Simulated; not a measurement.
# LaS (110): surface energy and levels, part 2 of 2

The task, for LaS: cut the (110) surface, relax it and get its surface energy and levels.

DFT r2SCAN, scalar-relativistic, plane waves, PAW. Earlier steps stand in the parts before.

## (5) All atoms of the slab relaxed

The input, input.yaml:

```yaml
crystal:
  lattice:
    - [4.1637998365, 0.0, 0.0]
    - [0.0, 5.8885021998, 0.0]
    - [0.0, 0.0, 27.4913995096]
  atoms:
    - { symbol: La, position: [0.5, 0.5, 0.2728125935] }
    - { symbol: S, position: [0.5, 0.0, 0.2728125935] }
    - { symbol: La, position: [0.0, 0.0, 0.348541729] }
    - { symbol: S, position: [0.0, 0.5, 0.348541729] }
    - { symbol: La, position: [0.5, 0.5, 0.4242708645] }
    - { symbol: S, position: [0.5, 0.0, 0.4242708645] }
    - { symbol: La, position: [0.0, 0.0, 0.5] }
    - { symbol: S, position: [0.0, 0.5, 0.5] }
    - { symbol: La, position: [0.5, 0.5, 0.5757291355] }
    - { symbol: S, position: [0.5, 0.0, 0.5757291355] }
    - { symbol: La, position: [0.0, 0.0, 0.651458271] }
    - { symbol: S, position: [0.0, 0.5, 0.651458271] }
    - { symbol: La, position: [0.5, 0.5, 0.7271874065] }
    - { symbol: S, position: [0.5, 0.0, 0.7271874065] }
basis:
  ecutwfc: 500
kpoints:
  mp_grid: { grid: [8, 6, 1] }
hamiltonian:
  xc: r2scan
scf:
  occupations: { method: gaussian, width: 0.1 }
output:
  forces: true
  eigenvalues: true
  write_density: true
  write_potential: true
  elf: true
  volumetric_format: npy
relax:
  adjacent_minimum: "off"
  f_tol: 0.02
  max_steps: 60
efield:
  axis: 3
  dipole_correction: true
```

Run with:

```sh
> dft run input.yaml --threads 2 --pin off --max-ram 5120MiB --backend cpu --events-out ev --progress --plain --runs-dir out
```

What it wrote:

```text
Warning: RAYON_NUM_THREADS=2 ignored (pool sized by the plan → 2); use --threads N
Engine: dft, x86_64-unknown-linux-gnu
Pseudopotentials: kind: paw
Pseudopotential: La, paw, valence charge 11, recommended cutoff 500 eV (meta_gga), La.paw
Pseudopotential: S, paw, valence charge 6, recommended cutoff 500 eV (meta_gga), S.paw
Functional definition: r2SCAN
  parameter k0 = 0.174
  parameter k1 = 0.065
  parameter a1 = 4.9479
  exchange = r2scan_x(k0 = k0, k1 = k1, a1 = a1)
  correlation = r2scan_c
Crystal: 14 atoms, lattice volume = 674.049 Å³
Basis set: ecut = 500 eV, 17183 PW (Γ), exchange–correlation on 128×180×864 points (64 copies of the dense FFT grid, shifted against one another)
Bands: 74, of which v1, the nominal top of the filled ones, is band 60 counted from 1 (59 counted from 0)
Symmetry: 4 space group operations
k-points: 20 of 48
Non-local potential: La, projectors of the file, l = 0: 3, l = 1: 2, l = 2: 2, l = 3: 3
Non-local potential: S, projectors of the file, l = 0: 2, l = 1: 2, l = 2: 2
PAW form: soft (Blöchl's): semilocal exchange-correlation on the pseudo side does not see the compensation charge
PAW frozen core: La, regenerated for the run's functional (the file was generated under x = pbe(κ = 0.804, μ = 0.2195149727645171), c = pbe(β = 0.06672455060314922))
PAW frozen core: S, regenerated for the run's functional (the file was generated under x = pbe(κ = 0.804, μ = 0.2195149727645171), c = pbe(β = 0.06672455060314922))
PAW one-centre angular grid: La, 974 points (default); XC on 160 Gauss nodes
PAW one-centre angular grid: S, 302 points (default); XC on 160 Gauss nodes
Initial density: superposition of atomic densities (neutral atoms: chi_scale 0, normalization atom), corrected by the library's trained network
Initial wavefunctions: pseudopotential atomic-orbital guess
Functional: x = r2scan, c = r2scan; τ floored in thin density (d = 2e-4 eV/Å³)
SCF iter   1: F=—  HF=-50223.738013 eV  |F-HF|=—  |Δ(HF+E_count)|=         —  Δρ=7.37e-3  dr2=7.20e-1  dr2_τ=6.20e-2  ethr=1.77e-3  p=0.000 e·Å  D=6.19e-14 V/Å  ΔV_dip=-0.00 eV  dr2_dipole=2.97e-6  V_vac-E_F(+/−)=2.43/2.43 eV  ⟨swp⟩=10.2  Hψ=8850  notcnv=0
efield: sawtooth ramp at fractional position 0.9500 (placed from the atoms, in the widest stretch of the axis that holds none; the zero of the levels goes with the place), width 0.1000; the density the first Hamiltonian is built on has a dipole p = 0.000 e·Å; the dipole correction subtracts the counter field D = 6.19e-14 V/Å, which shifts the + side's vacuum level by -0.00 eV against the − side's; the planar-averaged density in the ramp window peaks in size at 1.2e-4 e/Å³
preconditioner: auto → LDOS  [metal: Δε(μ)=0.017 eV  Ē_g=11.973 eV  σ=0.100 eV  W_gap=0.09  n_scr=100 (ndim 8)  ℏωp=14.7 eV  f_vac=0.409  D(μ)=8.33/eV (n_scr^D=30)  β→1.0]
SCF iter   2: F=—  HF=-50223.994577 eV  |F-HF|=—  |Δ(HF+E_count)|=   2.57e-1  Δρ=4.56e-3  dr2=5.05e-1  dr2_τ=9.18e-3  ethr=6.05e-4  p=0.000 e·Å  D=4.49e-5 V/Å  ΔV_dip=-0.00 eV  dr2_dipole=3.27e-6  V_vac-E_F(+/−)=2.17/2.17 eV  ⟨swp⟩=6.2  Hψ=3576  notcnv=0  defer=112
SCF iter   3: F=—  HF=-50223.973926 eV  |F-HF|=—  |Δ(HF+E_count)|=   2.07e-2  Δρ=9.15e-4  dr2=1.37e-2  dr2_τ=3.91e-4  ethr=4.25e-4  p=0.000 e·Å  D=1.81e-5 V/Å  ΔV_dip=-0.00 eV  dr2_dipole=3.76e-7  V_vac-E_F(+/−)=2.20/2.20 eV  ⟨swp⟩=4.8  Hψ=2748  notcnv=0  defer=121
SCF iter   4: F=—  HF=-50223.978842 eV  |F-HF|=—  |Δ(HF+E_count)|=   4.92e-3  Δρ=6.56e-4  dr2=1.13e-2  dr2_τ=1.07e-4  ethr=1.16e-5  p=0.000 e·Å  D=7.96e-6 V/Å  ΔV_dip=-0.00 eV  dr2_dipole=4.44e-8  V_vac-E_F(+/−)=2.18/2.18 eV  ⟨swp⟩=2.8  Hψ=2696  notcnv=0  defer=121
SCF iter   5: F=—  HF=-50223.980612 eV  |F-HF|=—  |Δ(HF+E_count)|=   1.77e-3  Δρ=2.62e-4  dr2=1.28e-3  dr2_τ=7.65e-6  ethr=9.47e-6  p=0.000 e·Å  D=2.00e-6 V/Å  ΔV_dip=-0.00 eV  dr2_dipole=2.23e-10  V_vac-E_F(+/−)=2.17/2.17 eV  ⟨swp⟩=2.0  Hψ=1766  notcnv=0  defer=121
SCF iter   6: F=—  HF=-50223.982024 eV  |F-HF|=—  |Δ(HF+E_count)|=   1.41e-3  Δρ=1.07e-4  dr2=1.39e-4  dr2_τ=5.49e-6  ethr=1.07e-6  p=0.000 e·Å  D=3.34e-7 V/Å  ΔV_dip=-0.00 eV  dr2_dipole=5.48e-10  V_vac-E_F(+/−)=2.15/2.15 eV  ⟨swp⟩=2.3  Hψ=2543  notcnv=0  defer=121
SCF iter   7: F=—  HF=-50223.982165 eV  |F-HF|=—  |Δ(HF+E_count)|=   1.41e-4  Δρ=4.49e-5  dr2=3.44e-5  dr2_τ=1.05e-6  ethr=1.17e-7  p=-0.000 e·Å  D=-5.58e-7 V/Å  ΔV_dip=0.00 eV  dr2_dipole=8.58e-11  V_vac-E_F(+/−)=2.14/2.14 eV  ⟨swp⟩=2.3  Hψ=2429  notcnv=0  defer=121
SCF iter   8: F=-50223.982198 eV  HF=-50223.982196 eV  |F-HF|=2.19e-6  |Δ(HF+E_count)|=   3.14e-5  Δρ=1.26e-5  dr2=3.03e-6  dr2_τ=4.94e-8  ethr=8.40e-9  p=-0.000 e·Å  D=-2.40e-7 V/Å  ΔV_dip=0.00 eV  dr2_dipole=1.17e-11  V_vac-E_F(+/−)=2.13/2.13 eV  ⟨swp⟩=29.8  Hψ=18545  notcnv=0
WARN: efield: at this solve's end the planar-averaged density reaches 2.62e-5 e/Å³ inside the ramp window [0.9136, 0.0864] (bound 1e-5 e/Å³); the window's nearer edge stands 5.13 Å from this solve's nearest atom along the axis. Its work functions, free energy, forces, stress, dipole, levels and responses can be off, and this figure does not tell by how much. A short vacuum, a low `basis.ecutwfc` or `basis.ecutrho_ratio` and negative occupations (`scf.occupations.method`) can put density there. See the manual's quickstart, § The vacuum guard
SCF 1 converged in 8 iterations: F = -50223.982198 eV  dr2 = 3.03e-6
relax step   1: F+E_penalty+E_count = -50223.98219844 eV  Δ(F+E_penalty+E_count) = +0.000e0 eV  max|allowed force component| = 7.219e-1 eV/Å  Δτ_max = 0.0000 Å  (8 SCF iters, dr2 threshold 1.00e-5 eV, accepted)
[... 14 lines left out ...]
relax step   2: F+E_penalty+E_count = -50224.17708562 eV  Δ(F+E_penalty+E_count) = -1.949e-1 eV  max|allowed force component| = 1.351e-1 eV/Å  Δτ_max = 0.1948 Å  (7 SCF iters, dr2 threshold 3.26e-5 eV, accepted)
[... 10 lines left out ...]
relax step   3: F+E_penalty+E_count = -50224.17785577 eV  Δ(F+E_penalty+E_count) = -7.701e-4 eV  max|allowed force component| = 1.103e-1 eV/Å  Δτ_max = 0.0608 Å  (7 SCF iters, dr2 threshold 1.14e-6 eV, accepted)
[... 11 lines left out ...]
relax step   4: F+E_penalty+E_count = -50224.18324000 eV  Δ(F+E_penalty+E_count) = -5.384e-3 eV  max|allowed force component| = 1.177e-2 eV/Å  Δτ_max = 0.0351 Å  (7 SCF iters, dr2 threshold 7.60e-7 eV, accepted)
[... 8 lines left out ...]
relax step   5: F+E_penalty+E_count = -50224.18324027 eV  Δ(F+E_penalty+E_count) = -2.753e-7 eV  max|allowed force component| = 1.163e-2 eV/Å  Δτ_max = 0.0000 Å  (4 SCF iters, accepted)
iter 1 solved again at ethr=3.79e-12 eV; its pass at ethr=3.10e-3 eV (dr2=4.51e-9 eV) is discarded
SCF iter   1: F=—  HF=-50224.183240 eV  |F-HF|=—  |Δ(HF+E_count)|=         —  Δρ=4.14e-7  dr2=4.46e-9  dr2_τ=8.10e-11  ethr=3.79e-12  p=0.000 e·Å  D=2.12e-9 V/Å  ΔV_dip=-0.00 eV  dr2_dipole=2.22e-13  V_vac-E_F(+/−)=2.07/2.07 eV  ⟨swp⟩=1.0  Hψ=4174  notcnv=0
efield: sawtooth ramp at fractional position 0.9500 (kept from the solve that this one continues, or follows in the run), width 0.1000; the density the first Hamiltonian is built on has a dipole p = 0.000 e·Å; the dipole correction subtracts the counter field D = 2.12e-9 V/Å, which shifts the + side's vacuum level by -0.00 eV against the − side's; the planar-averaged density in the ramp window peaks in size at 3.3e-6 e/Å³
SCF iter   2: F=-50224.183240 eV  HF=-50224.183240 eV  |F-HF|=2.90e-9  |Δ(HF+E_count)|=   1.31e-9  Δρ=1.92e-7  dr2=7.97e-10  dr2_τ=2.51e-11  ethr=3.75e-12  p=0.000 e·Å  D=5.10e-9 V/Å  ΔV_dip=-0.00 eV  dr2_dipole=2.08e-15  V_vac-E_F(+/−)=2.07/2.07 eV  ⟨swp⟩=10.9  Hψ=10227  notcnv=0
SCF 6 converged in 2 iterations: F = -50224.183240 eV  dr2 = 7.97e-10
WARN: The output density's exchange-correlation potential varies sharply where the density is thin. Do not read a vacuum level from v_tot or v_xc, or from such a field of the output density. On a cell that repeats whose density bears no net charge and no dipole along the vacuum's axis use v_es (v_loc + v_h of the components); under efield.dipole_correction with no amplitude use v_es + v_field, which holds any external_charges[].barrier, or the levels of the report's work_function block, which leave it out; under a non-zero efield.amplitude the vacuum is tilted and has no level; on a cell that repeats and bears such a dipole with no correction it is tilted too, and efield.dipole_correction with no amplitude gives each side of its ramp a level where efield: is served; in a cell that repeats whose density bears a net charge (total_charge, or a fill off its count) it is curved and has none; of a slab under crystal.periodic whose density bears no net charge use v_es, which has a level on each side, short of where the two are joined; of another it falls or rises all the way out and has none; of a slab beside external_charges read slab_vacuum_level instead, which it has where they leave it neutral. The grid or the basis barely resolves most such structure, and the values can differ between equally converged runs; as a rule a tighter scf.convergence.dr2_threshold does not remove it. Where the density itself ripples (under the LDA too) a higher basis.ecutwfc lessens it. The files hold the spikes' plane waves up to the density's cutoff. Files: v_tot_of_output_density and the like, and their columns of v_z.tsv (output.write_potential); v_xc_of_output_density and the like, and their columns of v_comp_z.tsv (output.write_potential_components). Measured: with its Gaussian average of σ = 0.25 Å subtracted twice, the exchange-correlation potential is over 0.1 eV at 19364 of the grid points where the equally averaged density (valence and model cores) is under 1e-3 e/Å³, and 3.64 eV at the most among them, at an averaged density of 1.3e-7 e/Å³. The input density's (outcome.potential() and, of a run that writes arrays, v_tot and v_xc) is over 0.1 eV, so measured, at 12852 points of its own thin density, 5.70 eV at the most. See output.write_potential in the manual, Limitations
SCF converged after 2 iterations
Free energy (F): -50224.183240 eV
Harris-Foulkes:  -50224.183240 eV  (|F-HF|=2.90e-9)
Internal energy: -50224.144384 eV  (E = F + TS)
E sigma→0 (E₀):  -50224.163812 eV
Entropy (-TS):   -0.038856 eV (-2.775 meV/atom)
Fermi energy:    5.228249 eV
Dipole field:    D = -0.000000 V/Å  (p = -0.000000 e·Å, saw-weighted, corrected)
Work function:   Φ+ = 2.0678 eV   Φ− = 2.0678 eV
Levels:          The Fermi level and band energies are counted from a zero that moves with the ramp; work functions are not
--- Per-component energies (eV) ---
  E_band       = -998.028300
  E_kinetic    = 2100.370041
  E_local      = -57666.461772  (includes V_loc(G=0)·N_el)
  E_nonlocal   = 857.523662
  E_hartree    = 27947.326484
  E_xc         = -1574.698050
  E_vxc        = -1792.931785  (∫ρ·V_xc dr)
  E_paw        = -42333.088883  (= ΣΔE_a)
  E_vpaw       = -478.915078  (= ΣTr[D̂ρ^β])
  E_aug_tail   = 0.000007  (compensation charges beyond the density's cutoff)
  E_vtau       = 87.729663  (kinetic-family band-sum trace: ∫τ·v_τ [+ j·A + Jᵃ·Aᵃ] dr)
  E_efield     = 0.000000  (sawtooth field / dipole correction)
  E_vefield    = 0.000000  (∫n·V_field dr)
  E_ewald      = 20445.172907
  E_core_change = -0.288780  (= ΣΔE_core)
  E_smearing   = -0.038856  (= −TS)
  E_closure    = 0.000000  (closes the sum)
  Σ components = -50224.183240   (vs F -50224.183240, Δ=0.00e0)
--- Forces (eV/Å), atoms counted from 1 ---
  atom   1  La    -0.00000000     0.00000000     0.00891518
  atom   2  S      0.00000000     0.00000000    -0.01163278
  atom   3  La     0.00000000    -0.00000000    -0.00224347
  atom   4  S      0.00000000     0.00000000    -0.00049624
  atom   5  La    -0.00000000     0.00000000     0.00004132
  atom   6  S      0.00000000     0.00000000    -0.00329036
  atom   7  La    -0.00000000     0.00000000    -0.00000038
  atom   8  S     -0.00000000     0.00000000    -0.00000011
  atom   9  La     0.00000000    -0.00000000    -0.00004085
  atom  10  S      0.00000000    -0.00000000     0.00329062
  atom  11  La    -0.00000000     0.00000000     0.00224350
  atom  12  S      0.00000000     0.00000000     0.00049664
  atom  13  La     0.00000000    -0.00000000    -0.00891594
  atom  14  S     -0.00000000    -0.00000000     0.01163279
  max |Σ_I F_I| component: 1.01e-7 eV/Å
--- Band table (eV; the first three rows and the last of 20) ---
  k-point 0: bands = ["-29.6020", "-29.6019", "-29.1997", "-29.0610", "-29.0604", "-29.0129", "-29.0102", "-13.4202", "-13.3814", "-13.0393", "-13.0298", "-13.0229", "-12.8524", "-12.8520", "-12.8339", "-12.8065", "-12.6436", "-12.6203", "-12.5854", "-12.4954", "-12.4874", "-12.3639", "-12.3182", "-12.3176", "-12.2870", "-12.2713", "-12.1925", "-12.1850", "-9.3416", "-9.1964", "-9.0047", "-8.7286", "-8.5869", "-8.1264", "-8.0742", "-0.3632", "-0.0868", "0.0421", "0.1817", "0.4094", "0.4791", "0.6849", "0.9432", "0.9444", "1.0132", "1.0776", "1.0793", "1.1792", "1.1991", "1.4999", "1.6240", "1.8842", "1.9161", "1.9185", "2.1525", "2.2507", "3.6864", "4.4557", "5.3429", "5.3745", "5.4233", "5.4853", "5.5161", "5.5626", "5.6475", "5.6503", "5.8955", "5.9963", "6.0966", "6.2669", "6.2830", "6.4849", "6.5052", "6.5194"]
[... 3 lines left out ...]
--- Relaxed structure (5 steps of the walk, 5 accepted, 0 SCFs on fresh bases) ---
  F+E_penalty+E_count = -50224.18324027 eV   max|allowed force component| = 1.163e-2 eV/Å
  atoms:
    - { symbol: La, position: [0.5, 0.5000000000000001, 0.2808318954025413] }
    - { symbol: S, position: [0.5, -2.2536767313641313e-36, 0.2727280993784003] }
    - { symbol: La, position: [1.6990396120299505e-35, -2.0248564025566233e-36, 0.3476429431224104] }
    - { symbol: S, position: [-5.239081887607736e-35, 0.5000000000000001, 0.34882141350996687] }
    - { symbol: La, position: [0.5, 0.5000000000000001, 0.4230126622269733] }
    - { symbol: S, position: [0.5, 1.8535826626619475e-35, 0.4246360265127205] }
    - { symbol: La, position: [8.317744245752397e-36, 9.040041483394855e-36, 0.5000000019276684] }
    - { symbol: S, position: [1.6990396120299505e-35, 0.5000000000000001, 0.49999999956974045] }
    - { symbol: La, position: [0.5, 0.5000000000000001, 0.5769873342738289] }
    - { symbol: S, position: [0.5, 6.371422644823879e-36, 0.5753639733105168] }
    - { symbol: La, position: [-1.1918443461524188e-35, -1.92502540998929e-36, 0.6523570564662159] }
    - { symbol: S, position: [5.4268602875700285e-36, 0.5000000000000001, 0.651178585134463] }
    - { symbol: La, position: [0.5, 0.5000000000000001, 0.7191681079007721] }
    - { symbol: S, position: [0.5, -2.3973459199568487e-35, 0.7272719012637824] }
```

It took 24 min on 2 threads of Intel Xeon at 2.50GHz (Skylake/Cascade Lake), shared host; peak memory 2.9 GiB.

Relaxation path:

```
step  E - E(step 1) (eV/cell)  largest force component (eV/Å)
   1                   0.0000                          0.7219
   2                  -0.1949                          0.1351
   3                  -0.1957                          0.1103
   4                  -0.2010                          0.0118
   5                  -0.2010                          0.0116
```

Step 1 is the start.

Read from this run: work function 2.07 eV.

Plane-averaged electrostatic potential energy of an electron across the slab, counted from the Fermi level:

(z (Å), V (eV)): (1.53, 2.07), (2.04, 2.07), (2.55, 2.07), (3.05, 2.07), (3.56, 2.07), (4.07, 2.06), (4.58, 2.05), (5.09, 2.01), (5.60, 1.88), (6.11, 1.40), (6.62, -0.61), (7.13, -6.85), (7.64, -9.18), (7.89, -8.75), (8.40, -5.11), (8.91, -6.18), (9.42, -9.44), (9.93, -8.66), (10.44, -3.53), (10.95, -5.07), (11.45, -9.17), (11.96, -8.84), (12.47, -3.77), (12.98, -4.40), (13.49, -9.14), (14.00, -9.14), (14.51, -4.40), (15.02, -3.77), (15.53, -8.84), (16.04, -9.17), (16.55, -5.07), (17.05, -3.53), (17.56, -8.66), (18.07, -9.44), (18.58, -6.18), (19.09, -5.11), (19.60, -8.75), (19.85, -9.18), (20.36, -6.85), (20.87, -0.61), (21.38, 1.40), (21.89, 1.88), (22.40, 2.01), (22.91, 2.05), (23.42, 2.06), (23.93, 2.07), (24.44, 2.07), (24.95, 2.07), (25.45, 2.07), (25.96, 2.07)

Density in a lattice plane of the grid's cell (edges 5.89 and 27.49 Å, at 0.500 of the third edge), which holds La and S.

Ten even steps from ' ' (0.00 e/Å³) to '@' (1.62 e/Å³):
```
            
            
            
            
**::..##..::
++..--@@--..
            
**..::@@::..
**....@@....
            
**....@@....
**..::@@::..
            
++..--@@--..
**::..##..::
            
            
            
            
            
```
Columns run along the first of these edges and rows up along the second, over one cell in 6 and 20 even steps from the bottom left corner. Atoms in the plane (fractional): La at (0.50, 0.28), S at (1.00, 0.27), La at (0.50, 0.42), S at (0.00, 0.42), La at (0.50, 0.58), S at (0.00, 0.58), La at (0.50, 0.72), S at (1.00, 0.73).

ELF in the same plane.

Values, 12 rows by 6 columns:
```
0.00 0.00 0.00 0.00 0.00 0.00
0.04 0.03 0.00 0.00 0.00 0.03
0.80 0.82 0.37 0.87 0.37 0.82
0.24 0.19 0.11 0.12 0.11 0.19
0.11 0.81 0.74 0.05 0.74 0.81
0.08 0.10 0.09 0.07 0.09 0.10
0.11 0.81 0.74 0.05 0.74 0.81
0.24 0.19 0.11 0.12 0.11 0.19
0.80 0.82 0.37 0.87 0.37 0.82
0.04 0.03 0.00 0.00 0.00 0.03
0.00 0.00 0.00 0.00 0.00 0.00
0.00 0.00 0.00 0.00 0.00 0.00
```
Columns run along the first of these edges and rows up along the second, over one cell in 6 and 12 even steps from the bottom left corner. Atoms in the plane (fractional): La at (0.50, 0.28), S at (1.00, 0.27), La at (0.50, 0.42), S at (0.00, 0.42), La at (0.50, 0.58), S at (0.00, 0.58), La at (0.50, 0.72), S at (1.00, 0.73).

Both are smooth fields of the valence electrons: close to the nuclei they are not physical.

The highest ELF values outside the cores: 0.88 in the shell around S, 0.8 Å from S.

## (6) Surface energy and levels of (110)

The surface energy is (E_slab − N·E_bulk) / 2A, with N = 14 atoms and A = 24.52 Å².

|  | as cut | relaxed |
| --- | --- | --- |
| surface energy, mean of both faces | 1.18 J/m² | 1.11 J/m² |
| work function | 2.13 eV | 2.07 eV |
| dipole along +c (e·Å/cell) | 0.000 | 0.000 |

How the layers moved (bottom to top):

```tsv
plane	atoms	spacing to the next, as cut (Å)	relaxed (Å)	change (%)	rumpling (Å)
1	LaS	2.082	1.964	-5.6	0.223
2	LaS	2.082	2.078	-0.2	0.032
3	LaS	2.082	2.094	+0.6	0.045
4	LaS	2.082	2.094	+0.6	0.000
5	LaS	2.082	2.078	-0.2	0.045
6	LaS	2.082	1.964	-5.6	0.032
7	LaS				0.223
```

## (7) Results

The summary covers parts 1 to 2.

```
                                  quantity      value
surface energy, (110), cut with LaS on top  1.11 J/m²
 work function, (110), cut with LaS on top    2.07 eV
```

What this shows: On (110) the top spacing contracts by 5.6 %, and relaxation gains 0.067 J/m² a face. The top plane rumples by 0.22 Å. In some runs the vacuum holds more charge than the dipole correction wants, so vacuum levels can be off. Spin-orbit coupling is left out for La. The final runs have no spin polarisation, so no magnetic state was tried and one may lie lower.
